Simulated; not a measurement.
# TaBe12: one candidate structure, part 2 of 2

Where does TaBe12 go from the start given, structure listed in a database for this formula (I4/mmm, No. 139)?

DFT PBE, scalar-relativistic, plane waves, PAW.

## 3. The relaxation

Contents of input.yaml:

```yaml
crystal:
  lattice:
    - [-3.6531698188, 3.6531698188, 2.1042365008]
    - [3.6531698188, -3.6531698188, 2.1042365008]
    - [3.6531698188, 3.6531698188, -2.1042365008]
  atoms:
    - { symbol: Ta, position: [0.0, 0.0, 0.0] }
    - { symbol: Be, position: [0.0, 0.64820009, 0.64820009] }
    - { symbol: Be, position: [0.5, 0.5, 0.5] }
    - { symbol: Be, position: [0.35179991, 0.0, 0.35179991] }
    - { symbol: Be, position: [0.5, 0.71532261, 0.21532261] }
    - { symbol: Be, position: [0.0, 0.35179991, 0.35179991] }
    - { symbol: Be, position: [0.0, 0.5, 0.0] }
    - { symbol: Be, position: [0.64820009, 0.0, 0.64820009] }
    - { symbol: Be, position: [0.71532261, 0.5, 0.21532261] }
    - { symbol: Be, position: [0.5, 0.28467739, 0.78467739] }
    - { symbol: Be, position: [0.5, 0.0, 0.0] }
    - { symbol: Be, position: [0.28467739, 0.5, 0.78467739] }
    - { symbol: Be, position: [0.0, 0.0, 0.5] }
basis:
  ecutwfc: 420
kpoints:
  mp_grid: { grid: [10, 10, 10] }
hamiltonian:
  xc: pbe
scf:
  occupations: { method: gaussian, width: 0.1 }
output:
  forces: true
  stress: true
  eigenvalues: true
relax:
  adjacent_minimum: "off"
  f_tol: 0.01
  max_steps: 80
  cell: { stress_tol: 0.05 }
```

On the command line:

```bash
> dft run input.yaml --threads 1 --pin off --max-ram 2560MiB --backend cpu --events-out ev --progress --plain --runs-dir out
```

The log of the run:

```text
Warning: RAYON_NUM_THREADS=1 ignored (pool sized by the plan → 1); use --threads N
Engine: dft, x86_64-unknown-linux-gnu
Pseudopotentials: kind: paw
Pseudopotential: Ta, paw, valence charge 13, recommended cutoff 420 eV (normal), Ta.paw
Pseudopotential: Be, paw, valence charge 2, recommended cutoff 420 eV (normal), Be.paw
Functional definition: PBE
  parameter kappa = 0.804
  parameter beta = 0.06672455060314922
  exchange = pbe_x(kappa = kappa, mu = beta*pi^2/3)
  correlation = pbe_c(beta = beta)
Crystal: 13 atoms, lattice volume = 112.330 Å³
Basis set: ecut = 420 eV, 2239 PW (Γ), exchange–correlation on 80×80×80 points (8 copies of the dense FFT grid, shifted against one another)
Bands: 32, of which v1, the nominal top of the filled ones, is band 19 counted from 1 (18 counted from 0)
Symmetry: 16 space group operations
Space group: I4/mmm (ITA 139), of the structure as read, at distance tolerance 4.8e-5 Å
k-points: 102 of 1000
Non-local potential: Ta, projectors of the file, l = 0: 3, l = 1: 2, l = 2: 2, l = 3: 1
Non-local potential: Be, projectors of the file, l = 0: 2, l = 1: 2, l = 2: 1
PAW form: soft (Blöchl's): semilocal exchange-correlation on the pseudo side does not see the compensation charge
PAW one-centre angular grid: Ta, 590 points (default); XC on 64 Gauss nodes
PAW one-centre angular grid: Be, 110 points (default); XC on 64 Gauss nodes
Initial density: superposition of atomic densities (neutral atoms: chi_scale 0, normalization atom), corrected by the library's trained network
Initial wavefunctions: pseudopotential atomic-orbital guess
Functional: x = pbe(κ = 0.804, μ = 0.2195149727645171), c = pbe(β = 0.06672455060314922)
SCF iter   1: F=—  HF=-11047.224055 eV  |F-HF|=—  |Δ(HF+E_count)|=         —  Δρ=3.17e-3  dr2=1.19e-2  ethr=1.77e-3  ⟨swp⟩=7.9  Hψ=19814  notcnv=0  defer=107
preconditioner: auto → Kerker (q_TF=auto, 2.267 Å⁻¹)  [metal: Δε(μ)=0.006 eV  Ē_g=8.636 eV  σ=0.100 eV  W_gap=0.03  n_scr=16 (ndim 8)  ℏωp=18.9 eV  f_vac=0.000  D(μ)=2.71/eV (n_scr^D=16)]
SCF iter   2: F=—  HF=-11047.221520 eV  |F-HF|=—  |Δ(HF+E_count)|=   2.54e-3  Δρ=1.83e-3  dr2=3.81e-3  ethr=3.22e-5  ⟨swp⟩=1.1  Hψ=4118  notcnv=0  defer=144
SCF iter   3: F=—  HF=-11047.220600 eV  |F-HF|=—  |Δ(HF+E_count)|=   9.19e-4  Δρ=2.04e-4  dr2=5.37e-5  ethr=1.03e-5  ⟨swp⟩=2.6  Hψ=4320  notcnv=0  defer=144
SCF iter   4: F=—  HF=-11047.220464 eV  |F-HF|=—  |Δ(HF+E_count)|=   1.36e-4  Δρ=9.84e-5  dr2=3.63e-5  ethr=1.45e-7  ⟨swp⟩=2.2  Hψ=3891  notcnv=0  defer=144
SCF iter   5: F=—  HF=-11047.220459 eV  |F-HF|=—  |Δ(HF+E_count)|=   5.23e-6  Δρ=2.39e-5  dr2=1.85e-6  ethr=9.80e-8  ⟨swp⟩=1.9  Hψ=2840  notcnv=0  defer=144
SCF iter   6: F=-11047.220458 eV  HF=-11047.220459 eV  |F-HF|=7.55e-8  |Δ(HF+E_count)|=   2.75e-7  Δρ=5.37e-6  dr2=8.60e-8  ethr=2.70e-10  ⟨swp⟩=9.0  Hψ=15820  notcnv=0
SCF 1 converged in 6 iterations: F = -11047.220458 eV  dr2 = 8.60e-8
relax step   1: F+E_penalty+E_count = -11047.22045845 eV  Δ(F+E_penalty+E_count) = +0.000e0 eV  max|allowed force component| = 7.418e-2 eV/Å  Δτ_max = 0.0000 Å  P = -0.123 GPa  Ω = 112.330 Å³  (6 SCF iters, dr2 threshold 1.00e-7 eV, accepted)
Crystal: 13 atoms, lattice volume = 112.268 Å³
Initial density: handed on by an earlier stage of this run
Initial wavefunctions: those handed on with the density
iter 1 solved again at ethr=1.22e-5 eV; its pass at ethr=3.10e-3 eV (dr2=4.53e-3 eV) is discarded
SCF iter   1: F=—  HF=-11047.222734 eV  |F-HF|=—  |Δ(HF+E_count)|=         —  Δρ=9.13e-4  dr2=4.47e-3  ethr=1.22e-5  ⟨swp⟩=1.4  Hψ=11651  notcnv=0
preconditioner: auto → Kerker (q_TF=auto, 2.268 Å⁻¹)  [metal: Δε(μ)=0.009 eV  Ē_g=8.638 eV  σ=0.100 eV  W_gap=0.05  n_scr=16 (ndim 8)  ℏωp=18.9 eV  f_vac=0.000  D(μ)=2.60/eV (n_scr^D=16)]
SCF iter   2: F=—  HF=-11047.222133 eV  |F-HF|=—  |Δ(HF+E_count)|=   6.01e-4  Δρ=3.40e-4  dr2=5.20e-4  ethr=1.21e-5  ⟨swp⟩=1.0  Hψ=3264  notcnv=0
SCF iter   3: F=—  HF=-11047.222021 eV  |F-HF|=—  |Δ(HF+E_count)|=   1.12e-4  Δρ=1.32e-4  dr2=7.71e-5  ethr=1.41e-6  ⟨swp⟩=1.0  Hψ=3265  notcnv=0
SCF iter   4: F=—  HF=-11047.221863 eV  |F-HF|=—  |Δ(HF+E_count)|=   1.58e-4  Δρ=2.90e-5  dr2=1.06e-6  ethr=2.08e-7  ⟨swp⟩=2.5  Hψ=4280  notcnv=0
SCF iter   5: F=-11047.221862 eV  HF=-11047.221863 eV  |F-HF|=6.26e-8  |Δ(HF+E_count)|=   2.95e-7  Δρ=5.24e-6  dr2=7.05e-8  ethr=9.30e-10  ⟨swp⟩=6.5  Hψ=14744  notcnv=0
SCF 2 converged in 5 iterations: F = -11047.221862 eV  dr2 = 7.05e-8
relax step   2: F+E_penalty+E_count = -11047.22186249 eV  Δ(F+E_penalty+E_count) = -1.404e-3 eV  max|allowed force component| = 3.270e-2 eV/Å  Δτ_max = 0.0054 Å  P = -0.104 GPa  Ω = 112.268 Å³  energy of the carried Pulay correction = +1.672e-5 eV  (5 SCF iters, dr2 threshold 3.44e-7 eV, accepted)
Crystal: 13 atoms, lattice volume = 112.136 Å³
Basis set: ecut = 420 eV, 2231 PW (Γ), exchange–correlation on 80×80×80 points (8 copies of the dense FFT grid, shifted against one another)
iter 1 solved again at ethr=7.74e-6 eV; its pass at ethr=3.10e-3 eV (dr2=2.86e-3 eV) is discarded
SCF iter   1: F=—  HF=-11047.222900 eV  |F-HF|=—  |Δ(HF+E_count)|=         —  Δρ=7.44e-4  dr2=2.80e-3  ethr=7.74e-6  ⟨swp⟩=1.2  Hψ=11622  notcnv=0
preconditioner: auto → Kerker (q_TF=auto, 2.268 Å⁻¹)  [metal: Δε(μ)=0.003 eV  Ē_g=8.644 eV  σ=0.100 eV  W_gap=0.01  n_scr=16 (ndim 8)  ℏωp=18.9 eV  f_vac=0.000  D(μ)=2.54/eV (n_scr^D=16)]
SCF iter   2: F=—  HF=-11047.222520 eV  |F-HF|=—  |Δ(HF+E_count)|=   3.80e-4  Δρ=2.69e-4  dr2=2.93e-4  ethr=7.56e-6  ⟨swp⟩=1.0  Hψ=3264  notcnv=0
SCF iter   3: F=—  HF=-11047.222456 eV  |F-HF|=—  |Δ(HF+E_count)|=   6.36e-5  Δρ=1.09e-4  dr2=4.48e-5  ethr=7.91e-7  ⟨swp⟩=1.0  Hψ=3266  notcnv=0
SCF iter   4: F=—  HF=-11047.222287 eV  |F-HF|=—  |Δ(HF+E_count)|=   1.69e-4  Δρ=2.26e-5  dr2=6.84e-7  ethr=1.21e-7  ⟨swp⟩=2.4  Hψ=4272  notcnv=0
SCF iter   5: F=-11047.222287 eV  HF=-11047.222287 eV  |F-HF|=3.90e-8  |Δ(HF+E_count)|=   1.72e-7  Δρ=4.18e-6  dr2=4.39e-8  ethr=2.61e-10  ⟨swp⟩=6.7  Hψ=14369  notcnv=0
SCF 3 converged in 5 iterations: F = -11047.222287 eV  dr2 = 4.39e-8
relax step   3: F+E_penalty+E_count = -11047.22228673 eV  Δ(F+E_penalty+E_count) = -4.242e-4 eV  max|allowed force component| = 5.606e-4 eV/Å  Δτ_max = 0.0048 Å  P = +0.014 GPa  Ω = 112.136 Å³  energy of the carried Pulay correction = +5.248e-5 eV  (5 SCF iters, dr2 threshold 9.67e-8 eV, accepted)
Initial wavefunctions: pseudopotential atomic-orbital guess (no wavefunctions were taken with the density)
iter 1 solved again at ethr=7.16e-7 eV; its pass at ethr=3.10e-3 eV (dr2=2.65e-4 eV) is discarded
SCF iter   1: F=—  HF=-11047.222392 eV  |F-HF|=—  |Δ(HF+E_count)|=         —  Δρ=4.92e-6  dr2=4.86e-8  ethr=7.16e-7  ⟨swp⟩=2.7  Hψ=26806  notcnv=0
eigensolver tolerance schedule: the retry pair's looser diagonalisation over-reported the residual by 5447.22 of it (diagonalisation noise at an unbounded share of the residual, at the tolerance the schedule requests for it); recorded, not acted on — ethr = c·dr2/N_el stays at c = 1.0e-1
preconditioner: auto → Kerker (q_TF=auto, 2.268 Å⁻¹)  [metal: Δε(μ)=0.012 eV  Ē_g=8.643 eV  σ=0.100 eV  W_gap=0.06  n_scr=16 (ndim 8)  ℏωp=18.9 eV  f_vac=0.000  D(μ)=2.61/eV (n_scr^D=16)]
SCF iter   2: F=—  HF=-11047.222239 eV  |F-HF|=—  |Δ(HF+E_count)|=   1.53e-4  Δρ=1.99e-6  dr2=3.61e-9  ethr=1.31e-10  ⟨swp⟩=3.0  Hψ=5784  notcnv=0
SCF iter   3: F=—  HF=-11047.222239 eV  |F-HF|=—  |Δ(HF+E_count)|=  4.55e-11  Δρ=1.10e-6  dr2=1.21e-9  ethr=9.76e-12  ⟨swp⟩=1.0  Hψ=3264  notcnv=0
SCF iter   4: F=-11047.222239 eV  HF=-11047.222239 eV  |F-HF|=1.82e-12  |Δ(HF+E_count)|=  1.00e-10  Δρ=7.46e-8  dr2=3.83e-12  ethr=1.00e-12  ⟨swp⟩=4.1  Hψ=12753  notcnv=0
SCF 4 converged in 4 iterations: F = -11047.222239 eV  dr2 = 3.83e-12
relax step   4: F+E_penalty+E_count = -11047.22223889 eV  Δ(F+E_penalty+E_count) = +4.784e-5 eV  max|allowed force component| = 6.289e-4 eV/Å  Δτ_max = 0.0000 Å  P = +0.014 GPa  Ω = 112.136 Å³  stress off target by 1.42e-2 GPa  SCF on the basis re-selected at this cell (its energy is not comparable with the rows above)  (4 SCF iters)
basis re-selected at this cell: Δ(F+E_penalty+E_count) = +4.784e-5 eV, ΔP = -0.000 GPa vs the last step (what re-selecting the basis moved, of the pressure what is left beyond the Pulay correction that the steps carried, after the strain that the cell walked since its last selection, with what the two solves' SCF thresholds leave and, on support functions, any second-order correction that the steps lacked; it is no measure of the basis error at this ecutwfc). This SCF's stress stands 1.42e-2 GPa from its target on what of the cell is left free (relax.cell.stress_tol is 5.00e-2 GPa) and its largest allowed force component is 6.29e-4 eV/Å (relax.f_tol is 1.00e-2 eV/Å): within both
SCF converged after 4 iterations
Free energy (F): -11047.222239 eV
Harris-Foulkes:  -11047.222239 eV  (|F-HF|=1.82e-12)
Internal energy: -11047.209170 eV  (E = F + TS)
E sigma→0 (E₀):  -11047.215704 eV
Entropy (-TS):   -0.013069 eV (-1.005 meV/atom)
Fermi energy:    9.425630 eV
--- Per-component energies (eV) ---
  E_band       = -113.406065
  E_kinetic    = 618.657049
  E_local      = -1041.285047  (includes V_loc(G=0)·N_el)
  E_nonlocal   = 68.919624
  E_hartree    = 413.058426
  E_xc         = -456.845111
  E_vxc        = -454.977450  (∫ρ·V_xc dr)
  E_paw        = -9112.022052  (= ΣΔE_a)
  E_vpaw       = -130.837234  (= ΣTr[D̂ρ^β])
  E_aug_tail   = 0.000130  (compensation charges beyond the density's cutoff)
  E_ewald      = -1537.692190
  E_smearing   = -0.013069  (= −TS)
  E_closure    = -0.000000  (closes the sum)
  Σ components = -11047.222239   (vs F -11047.222239, Δ=0.00e0)
--- Forces (eV/Å), atoms counted from 1 ---
  atom   1  Ta    -0.00000000     0.00000000    -0.00000000
  atom   2  Be    -0.00051526    -0.00000000     0.00000000
  atom   3  Be     0.00000000     0.00000000     0.00000000
  atom   4  Be    -0.00000000     0.00051526    -0.00000000
  atom   5  Be    -0.00062885     0.00000000     0.00000000
  atom   6  Be     0.00051526    -0.00000000    -0.00000000
  atom   7  Be     0.00000000    -0.00000000    -0.00000000
  atom   8  Be    -0.00000000    -0.00051526    -0.00000000
  atom   9  Be     0.00000000    -0.00062885     0.00000000
  atom  10  Be     0.00062885     0.00000000     0.00000000
  atom  11  Be     0.00000000    -0.00000000     0.00000000
  atom  12  Be     0.00000000     0.00062885     0.00000000
  atom  13  Be     0.00000000     0.00000000     0.00000000
  max |Σ_I F_I| component: 7.81e-18 eV/Å
--- Stress (GPa, compression-positive) ---
        0.014222       0.000000       0.000000
        0.000000       0.014222      -0.000000
        0.000000      -0.000000       0.012112
  P = ⅓ Tr σ = 0.0135 GPa (0.135 kbar)
--- Band table (eV; the first three rows and the last of 102) ---
  k-point 0: bands = ["-58.2031", "-24.7493", "-24.7493", "-24.7182", "-1.0434", "2.4221", "3.4582", "3.4582", "3.5855", "6.0247", "6.0247", "6.2432", "6.6367", "6.6367", "6.7925", "6.8819", "6.8819", "6.9576", "8.1445", "9.3162", "11.4386", "12.4213", "12.8407", "12.8407", "15.0345", "15.2347", "15.6209", "15.7044", "16.0129", "16.0129", "16.1096", "16.6660"]
  k-point 1: bands = ["-58.2031", "-24.7493", "-24.7493", "-24.7182", "-0.9969", "2.2138", "3.1210", "3.4751", "4.2195", "5.7793", "5.8267", "5.9856", "6.6603", "6.6944", "6.7307", "6.9806", "7.0878", "7.3946", "8.0900", "9.3613", "11.4546", "12.6403", "12.6431", "12.9289", "14.5925", "14.7846", "15.6277", "15.6593", "15.9512", "16.2127", "16.3494", "16.5889"]
  k-point 2: bands = ["-58.2031", "-24.7493", "-24.7492", "-24.7181", "-0.8581", "1.6871", "3.1258", "3.5239", "4.9376", "5.4469", "5.4518", "5.6807", "6.3823", "6.6245", "6.7301", "7.5427", "7.5968", "7.9428", "7.9822", "9.4879", "11.3598", "12.1172", "13.1702", "13.3074", "13.7650", "14.2998", "15.5564", "15.6434", "15.7447", "15.7832", "16.1688", "17.1043"]
  k-point 101: bands = ["-58.2031", "-24.7491", "-24.7491", "-24.7180", "0.8901", "1.1935", "1.1935", "1.4795", "5.1293", "5.3011", "6.0531", "6.6626", "6.8430", "6.8430", "7.2174", "7.5505", "7.5904", "10.2189", "10.2189", "11.8090", "11.8090", "12.2738", "12.2738", "12.4228", "12.6638", "13.0708", "13.2664", "13.5238", "13.5465", "13.5465", "15.3698", "16.5619"]
--- Relaxed structure (3 steps of the walk, 3 accepted, 1 SCFs on fresh bases) ---
  F+E_penalty+E_count = -11047.22223889 eV   max|allowed force component| = 6.289e-4 eV/Å   (the final SCF, on the basis selected at the relaxed cell)
  cell:  # Å, volume = 112.1356 Å³
    - [-3.6527525656631705, 3.6527525656631705, 2.101082088237333]
    - [3.6527525656631705, -3.6527525656631705, 2.101082088237333]
    - [3.6527525656631705, 3.6527525656631705, -2.101082088237333]
  atoms:
    - { symbol: Ta, position: [-1.8263627753645466e-20, 1.8263627753645454e-20, -1.2037062152420224e-35] }
    - { symbol: Be, position: [-1.8263627753645484e-20, 0.6478105805459199, 0.6478105805459199] }
    - { symbol: Be, position: [0.5, 0.5, 0.5] }
    - { symbol: Be, position: [0.35218941945408017, 1.8263627753645433e-20, 0.35218941945408017] }
    - { symbol: Be, position: [0.49999999999999994, 0.7167092034727813, 0.21670920347278136] }
    - { symbol: Be, position: [-1.826362775364549e-20, 0.35218941945408017, 0.35218941945408017] }
    - { symbol: Be, position: [-2.7755575615628914e-17, 0.5, 0.0] }
    - { symbol: Be, position: [0.6478105805459199, 1.8263627753645454e-20, 0.6478105805459199] }
    - { symbol: Be, position: [0.7167092034727813, 0.49999999999999994, 0.21670920347278136] }
    - { symbol: Be, position: [0.5000000000000001, 0.2832907965272185, 0.7832907965272187] }
    - { symbol: Be, position: [0.5, -2.7755575615628914e-17, 0.0] }
    - { symbol: Be, position: [0.2832907965272185, 0.5000000000000001, 0.7832907965272187] }
    - { symbol: Be, position: [2.7755575615628914e-17, 2.7755575615628914e-17, 0.5] }
```

It took 75 s on 1 thread of Intel Xeon Platinum 8488C (Sapphire Rapids), shared host; peak memory 0.63 GiB.

The steps of the relaxation:

```
step  E - E(step 1) (eV/cell)  largest force component (eV/Å)  pressure (GPa)  volume (Å³)
   1                   0.0000                          0.0742           -0.12       112.33
   2                  -0.0014                          0.0327           -0.10       112.27
   3                  -0.0018                          0.0006            0.01       112.14
   4                  -0.0018                          0.0006            0.01       112.14
```

Step 1 is the start. Step 4 repeats the geometry before it on a plane-wave basis chosen anew for that cell, so its energy need not be comparable with the rows above.

Lengths and angles in the start's conventional setting:

|  | before | after | change |
| --- | --- | --- | --- |
| a (Å) | 7.306 | 7.306 | 0.0 % |
| b (Å) | 7.306 | 7.306 | 0.0 % |
| c (Å) | 4.208 | 4.202 | -0.1 % |
| volume (Å³/atom) | 8.64 | 8.63 | -0.2 % |
| shortest distance (Å) | 2.104 | 2.101 | -0.1 % |
| space group (0.01 Å) | I4/mmm | I4/mmm | same |

The run keeps the 16 symmetry operations of the start, so it could not have lowered the symmetry.

## 4. A further run, with the input changed

Contents of input.yaml:

```yaml
crystal:
  lattice:
    - [-3.6527525657, 3.6527525657, 2.1010820882]
    - [3.6527525657, -3.6527525657, 2.1010820882]
    - [3.6527525657, 3.6527525657, -2.1010820882]
  atoms:
    - { symbol: Ta, position: [0.0, 0.0, 0.0], spin: 1.0 }
    - { symbol: Be, position: [0.0, 0.6478105805, 0.6478105805], spin: 1.0 }
    - { symbol: Be, position: [0.5, 0.5, 0.5], spin: 2.0 }
    - { symbol: Be, position: [0.3521894195, 0.0, 0.3521894195], spin: 1.0 }
    - { symbol: Be, position: [0.5, 0.7167092035, 0.2167092035], spin: 2.0 }
    - { symbol: Be, position: [0.0, 0.3521894195, 0.3521894195], spin: 1.0 }
    - { symbol: Be, position: [0.0, 0.5, 0.0], spin: 3.0 }
    - { symbol: Be, position: [0.6478105805, 0.0, 0.6478105805], spin: 2.0 }
    - { symbol: Be, position: [0.7167092035, 0.5, 0.2167092035], spin: 2.0 }
    - { symbol: Be, position: [0.5, 0.2832907965, 0.7832907965], spin: 1.0 }
    - { symbol: Be, position: [0.5, 0.0, 0.0], spin: 3.0 }
    - { symbol: Be, position: [0.2832907965, 0.5, 0.7832907965], spin: 1.0 }
    - { symbol: Be, position: [0.0, 0.0, 0.5], spin: 1.0 }
  symmetry: { detect: false }
basis:
  ecutwfc: 420
kpoints:
  mp_grid: { grid: [10, 10, 10] }
hamiltonian:
  xc: pbe
  dispersion: d3bj
scf:
  occupations: { method: gaussian, width: 0.1 }
output:
  forces: true
  eigenvalues: true
  stress: true
magnetization:
  spin_polarized: true
```

On the command line:

```bash
> dft run input.yaml --threads 1 --pin off --max-ram 2560MiB --backend cpu --events-out ev --progress --plain --runs-dir out
```

The log of the run:

```text
Warning: RAYON_NUM_THREADS=1 ignored (pool sized by the plan → 1); use --threads N
Engine: dft, x86_64-unknown-linux-gnu
Pseudopotentials: kind: paw
Pseudopotential: Ta, paw, valence charge 13, recommended cutoff 420 eV (normal), Ta.paw
Pseudopotential: Be, paw, valence charge 2, recommended cutoff 420 eV (normal), Be.paw
Functional definition: PBE
  parameter kappa = 0.804
  parameter beta = 0.06672455060314922
  exchange = pbe_x(kappa = kappa, mu = beta*pi^2/3)
  correlation = pbe_c(beta = beta)
Crystal: 13 atoms, lattice volume = 112.136 Å³
Basis set: ecut = 420 eV, 2231 PW (Γ), exchange–correlation on 80×80×80 points (8 copies of the dense FFT grid, shifted against one another)
Bands: 42, of which v1, the nominal top of the filled ones, is band 19 counted from 1 (18 counted from 0)
Symmetry: 1 space group operations
k-points: 504 of 1000 (time reversal used)
Non-local potential: Ta, projectors of the file, l = 0: 3, l = 1: 2, l = 2: 2, l = 3: 1
Non-local potential: Be, projectors of the file, l = 0: 2, l = 1: 2, l = 2: 1
PAW form: soft (Blöchl's): semilocal exchange-correlation on the pseudo side does not see the compensation charge
PAW one-centre angular grid: Ta, 590 points (default); XC on 64 Gauss nodes
PAW one-centre angular grid: Be, 110 points (default); XC on 64 Gauss nodes
Initial density: superposition of atomic densities (chi_scale 0.1, normalization cell)
Starting moments: Σ|m| = 21 μB on 13 of 13 sites
Initial wavefunctions: pseudopotential atomic-orbital guess
Functional: x = pbe(κ = 0.804, μ = 0.2195149727645171), c = pbe(β = 0.06672455060314922)
```

Run time: 1.7 min. Hardware: 1 thread of Intel Xeon Platinum 8488C (Sapphire Rapids), shared host.

## 5. What went wrong

The run was stopped at its time limit.

The size of the job: 13 atoms, 42 bands.

Fix: restart with a longer limit.

## 6. Results

This closing draws on all 2 parts. Changes of volume or cell count from the first structure of part 1.

Formation energies count from the elements, computed with the same settings in runs not shown here.

| quantity | value |
| --- | --- |
| cell (conventional) | a = 7.306 Å, b = 7.306 Å, c = 4.202 Å, α = 90.00°, β = 90.00°, γ = 90.00° |
| space group | I4/mmm (No. 139) |
| volume | 8.63 Å³/atom |
| gap on the mesh | none (metal) |
| formation energy from the elements | -0.137 eV/atom |

**Reading.** The space group stayed I4/mmm, and from the first guess the volume went from 8.64 to 8.63 Å³/atom. With -0.14 eV/atom it lies under the elements, which doesn't yet make it stable against other compounds of them. The runs treat Ta without spin-orbit coupling.
